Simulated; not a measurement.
# H₃O₃SSi radical: one molecule under many settings

Aim: run H₃O₃SSi radical under a spread of inputs, and see what each costs and gives.

Program: an electronic-structure code, Gaussian basis. Level of theory: the settings change from run to run. These are calculated values, not measurements.

**1. The molecule**

An earlier PBE0-D4 in a triple-zeta def2 set relaxation fixed the geometry.

SMILES `O[Si](O)(O)[S]`, 8 atoms, charge 0, spin multiplicity 2.

Atoms are counted from 1 here; the program's logs count them from 0.

Bond lengths: O1–Si2 1.629 Å, O1–H6 0.958 Å, Si2–O3 1.635 Å, Si2–O4 1.627 Å, Si2–S5 2.119 Å, O3–H7 0.959 Å, O4–H8 0.960 Å. Angles: Si2–O1–H6 118.0°, O1–Si2–O3 106.9°, O1–Si2–O4 106.0°, O1–Si2–S5 116.5°, O3–Si2–O4 115.7°, O3–Si2–S5 105.5°, O4–Si2–S5 106.6°, Si2–O3–H7 117.2°, Si2–O4–H8 116.3°.

**2. LC-wPBE/pcseg-2**

Set apart from the defaults: the search for lower states set to full.

in.yaml

```yaml
crystal:
  periodic: [false, false, false]
  atoms:
    - {symbol: O, position_ang: [-1.009711, 1.073019, 0.461730]}
    - {symbol: Si, position_ang: [-0.014443, -0.036575, -0.195311]}
    - {symbol: O, position_ang: [1.461756, 0.196749, 0.467109]}
    - {symbol: O, position_ang: [-0.698082, -1.483148, 0.099458]}
    - {symbol: S, position_ang: [0.278774, 0.078080, -2.290357]}
    - {symbol: H, position_ang: [-0.731652, 1.989878, 0.451383]}
    - {symbol: H, position_ang: [2.173060, -0.370335, 0.163488]}
    - {symbol: H, position_ang: [-1.367601, -1.504968, 0.786700]}
basis:
  gaussian: {orbitals: pcseg-2}
magnetization: {spin_polarized: true, initial_magnetization: 1}
hamiltonian: {xc: {name: LC-wPBE}}
scf: {lower_state_search: full}
output: {forces: true}
```

Run with:

```
$ dft run in.yaml --threads 4 --pin off --events-out ev --progress --plain --max-ram 10444MiB
```

The log of the run, shortened:

```text
Functional definition: LC-wPBE
  name "LC-wPBE"
  cite "Vydrov & Scuseria, J. Chem. Phys. 125, 234109 (2006) doi:10.1063/1.2409292"
  cite "Heyd & Scuseria, J. Chem. Phys. 120, 7274 (2004) doi:10.1063/1.1668634"
  cite "Ernzerhof & Perdew, J. Chem. Phys. 109, 3313 (1998) doi:10.1063/1.476928"
  cite "Perdew, Burke & Ernzerhof, Phys. Rev. Lett. 77, 3865 (1996) doi:10.1103/PhysRevLett.77.3865"
  parent pbe
[...]
1126 factors; their error is unknown
312 factors; integrals over basis functions are off by at most 6.5e-5 eV
[...]
mean field -24901.74220809 eV, -915.1221471402 hartree, gradient 1.4e-6 eV, S^2 0.754626; 5 other end points of the search recorded, 0 dependent functions left out
[...]
reference -24901.74220810 eV, -915.1221471404 hartree; 29, 28 occupied and 171, 172 virtual orbitals, 1126 factors
Total energy: -24901.74220810 eV, -915.1221471404 hartree
Atom 0 at    -1.009711     1.073019     0.461730 Å, force     0.153127     0.038405    -0.128160 eV/Å
Atom 1 at    -0.014443    -0.036575    -0.195311 Å, force     0.021362    -0.034630     0.018813 eV/Å
Atom 2 at     1.461756     0.196749     0.467109 Å, force    -0.073516    -0.135607    -0.122165 eV/Å
Atom 3 at    -0.698082    -1.483148     0.099458 Å, force    -0.024358     0.157099     0.065251 eV/Å
Atom 4 at     0.278774     0.078080    -2.290357 Å, force    -0.049896     0.002586     0.130103 eV/Å
Atom 5 at    -0.731652     1.989878     0.451383 Å, force    -0.070390    -0.064865     0.041102 eV/Å
Atom 6 at     2.173060    -0.370335     0.163488 Å, force    -0.026691     0.082986     0.069281 eV/Å
Atom 7 at    -1.367601    -1.504968     0.786700 Å, force     0.070362    -0.045973    -0.074224 eV/Å
Dipole moment:     0.089985     0.101468     0.226824 e Å
```

Run time: 17 s. Hardware: 4 threads of Arm Neoverse V2, shared host; peak memory 0.64 GiB.

Largest force 0.203 eV/Å, dipole 1.27 D, ⟨S²⟩ 0.755.

**3. wB97/pcseg-2**

Changes to in.yaml since step 2:

```diff
@@ -14,4 +14,3 @@
 magnetization: {spin_polarized: true, initial_magnetization: 1}
-hamiltonian: {xc: {name: LC-wPBE}}
-scf: {lower_state_search: full}
+hamiltonian: {xc: {name: wB97}}
 output: {forces: true}
```

Same command.

The log of the run, shortened:

```text
Functional definition: wB97
  name "wB97"
  cite "Chai & Head-Gordon, J. Chem. Phys. 128, 084106 (2008) doi:10.1063/1.2834918"
  cite "Becke, J. Chem. Phys. 107, 8554 (1997) doi:10.1063/1.475007"
[...]
  # The coefficients of nought are those of the uniform gas.
[...]
      + integral(e_c_pw_opposite_spin*poly(b97_u_opposite, 1, cos1, cos2, cos3, cos4))
1126 factors; their error is unknown
312 factors; integrals over basis functions are off by at most 6.5e-5 eV
[...]
mean field -24909.32962882 eV, -915.4009797091 hartree, gradient 5.1e-7 eV, S^2 0.754753; 2 other end points of the search recorded, 0 dependent functions left out
[...]
reference -24909.32961952 eV, -915.4009793674 hartree; 29, 28 occupied and 171, 172 virtual orbitals, 1126 factors
Total energy: -24909.32961952 eV, -915.4009793674 hartree
Atom 0 at    -1.009711     1.073019     0.461730 Å, force     0.047920     0.204790    -0.046712 eV/Å
Atom 1 at    -0.014443    -0.036575    -0.195311 Å, force     0.020548    -0.022927    -0.156764 eV/Å
Atom 2 at     1.461756     0.196749     0.467109 Å, force     0.137243    -0.123184    -0.071921 eV/Å
Atom 3 at    -0.698082    -1.483148     0.099458 Å, force    -0.133585    -0.016704     0.122837 eV/Å
Atom 4 at     0.278774     0.078080    -2.290357 Å, force    -0.032834     0.002550     0.107356 eV/Å
Atom 5 at    -0.731652     1.989878     0.451383 Å, force    -0.088182    -0.085760     0.047946 eV/Å
Atom 6 at     2.173060    -0.370335     0.163488 Å, force    -0.033543     0.099956     0.086580 eV/Å
Atom 7 at    -1.367601    -1.504968     0.786700 Å, force     0.082433    -0.058721    -0.089321 eV/Å
Dipole moment:     0.090300     0.100504     0.219809 e Å
```

Run time: 39 s. Hardware: 4 threads of Arm Neoverse V2, shared host; peak memory 0.74 GiB.

Largest force 0.215 eV/Å, dipole 1.24 D, ⟨S²⟩ 0.755.

**4. B3LYP/aug-cc-pVDZ**

This run has restricted open-shell orbitals, density fitting with cc-pVTZ-jkfit.

Changes to in.yaml since step 3:

```diff
@@ -12,5 +12,5 @@
 basis:
-  gaussian: {orbitals: pcseg-2}
-magnetization: {spin_polarized: true, initial_magnetization: 1}
-hamiltonian: {xc: {name: wB97}}
+  gaussian: {orbitals: aug-cc-pVDZ, fitting: {mean_field: cc-pVTZ-jkfit}}
+magnetization: {spin_polarized: false, initial_magnetization: 1}
+hamiltonian: {xc: {name: B3LYP}}
 output: {forces: true}
```

Same command.

The log of the run, shortened:

```text
Functional definition: B3LYP
  name "B3LYP"
  cite "Stephens, Devlin, Chabalowski & Frisch, J. Phys. Chem. 98, 11623 (1994) doi:10.1021/j100096a001"
  cite "Becke, Phys. Rev. A 38, 3098 (1988) doi:10.1103/PhysRevA.38.3098"
  cite "Lee, Yang & Parr, Phys. Rev. B 37, 785 (1988) doi:10.1103/PhysRevB.37.785"
  cite "Vosko, Wilk & Nusair, Can. J. Phys. 58, 1200 (1980) doi:10.1139/p80-159"
[...]
569 factors; integrals over basis functions are off by at most 3.1e-1 eV
[...]
mean field -24908.25253054 eV, -915.3613970775 hartree, gradient 3.8e-6 eV, S^2 0.750000; 4 other end points of the search recorded, 0 dependent functions left out
[...]
reference -24908.25282021 eV, -915.3614077224 hartree; 29, 28 occupied and 121, 122 virtual orbitals, 569 factors
Total energy: -24908.25282021 eV, -915.3614077224 hartree
Atom 0 at    -1.009711     1.073019     0.461730 Å, force    -0.884259     0.748899     0.607645 eV/Å
Atom 1 at    -0.014443    -0.036575    -0.195311 Å, force     0.109205     0.088725    -0.943303 eV/Å
Atom 2 at     1.461756     0.196749     0.467109 Å, force     1.121753     0.324181     0.640449 eV/Å
Atom 3 at    -0.698082    -1.483148     0.099458 Å, force    -0.493079    -1.253539     0.145043 eV/Å
Atom 4 at     0.278774     0.078080    -2.290357 Å, force     0.087073     0.026667    -0.588450 eV/Å
Atom 5 at    -0.731652     1.989878     0.451383 Å, force     0.026402     0.227196     0.011900 eV/Å
Atom 6 at     2.173060    -0.370335     0.163488 Å, force     0.204708    -0.116687    -0.037518 eV/Å
Atom 7 at    -1.367601    -1.504968     0.786700 Å, force    -0.171804    -0.045442     0.164234 eV/Å
Dipole moment:     0.081944     0.089656     0.224473 e Å
```

Run time: 9.5 s. Hardware: 4 threads of Arm Neoverse V2, shared host; peak memory 0.43 GiB.

Largest force 1.355 eV/Å, dipole 1.23 D.

**5. rPW86-PBE/6-31++G****

This run has restricted open-shell orbitals, atoms shaken by 0.08 Å, high accuracy.

in.yaml

```yaml
crystal:
  periodic: [false, false, false]
  atoms:
    - {symbol: O, position_ang: [-0.977238, 1.015249, 0.570339]}
    - {symbol: Si, position_ang: [-0.079324, -0.040929, -0.316541]}
    - {symbol: O, position_ang: [1.314685, 0.184226, 0.412658]}
    - {symbol: O, position_ang: [-0.710608, -1.483858, 0.117850]}
    - {symbol: S, position_ang: [0.179339, 0.080980, -2.235890]}
    - {symbol: H, position_ang: [-0.651004, 1.974480, 0.597089]}
    - {symbol: H, position_ang: [2.277538, -0.486605, 0.289907]}
    - {symbol: H, position_ang: [-1.275297, -1.512477, 0.864426]}
basis:
  gaussian: {orbitals: "6-31++G**"}
magnetization: {spin_polarized: false, initial_magnetization: 1}
hamiltonian: {xc: {name: rPW86-PBE}}
accuracy: high
output: {forces: true}
```

Same command.

The log of the run, shortened:

```text
Functional definition: rPW86-PBE
  name "rPW86-PBE"
  cite "Murray, Lee & Langreth, J. Chem. Theory Comput. 5, 2754 (2009) doi:10.1021/ct900365q"
  cite "Perdew, Burke & Ernzerhof, Phys. Rev. Lett. 77, 3865 (1996) doi:10.1103/PhysRevLett.77.3865"
  parent pbe
[...]
2418 factors; integrals over basis functions are off by at most 3.6e-9 eV
[...]
mean field -24933.12604170 eV, -916.2754817527 hartree, gradient 3.6e-8 eV, S^2 0.750000; 5 other end points of the search recorded, 0 dependent functions left out
[...]
reference -24933.12606031 eV, -916.2754824366 hartree; 29, 28 occupied and 92, 93 virtual orbitals, 2418 factors
Total energy: -24933.12606031 eV, -916.2754824366 hartree
Atom 0 at    -0.977238     1.015249     0.570339 Å, force    -0.498361     2.674793     0.254307 eV/Å
Atom 1 at    -0.079324    -0.040929    -0.316541 Å, force    -2.149502    -0.708097     2.628782 eV/Å
Atom 2 at     1.314685     0.184226     0.412658 Å, force     7.861176    -2.118103     0.892297 eV/Å
Atom 3 at    -0.710608    -1.483858     0.117850 Å, force     0.474918    -1.330152    -1.571829 eV/Å
Atom 4 at     0.179339     0.080980    -2.235890 Å, force     0.495181     0.368619    -4.044037 eV/Å
Atom 5 at    -0.651004     1.974480     0.597089 Å, force    -0.603222    -1.669264    -0.051868 eV/Å
Atom 6 at     2.277538    -0.486605     0.289907 Å, force    -4.369231     2.793464     0.334130 eV/Å
Atom 7 at    -1.275297    -1.512477     0.864426 Å, force    -1.210958    -0.011260     1.558218 eV/Å
Dipole moment:     0.279898     0.080073     0.201994 e Å
```

Wall time 25 s (4 threads of Arm Neoverse V2, shared host); peak memory 0.8 GiB.

Largest force 8.190 eV/Å, dipole 1.70 D.

(Part 1 of 2 ends here.)
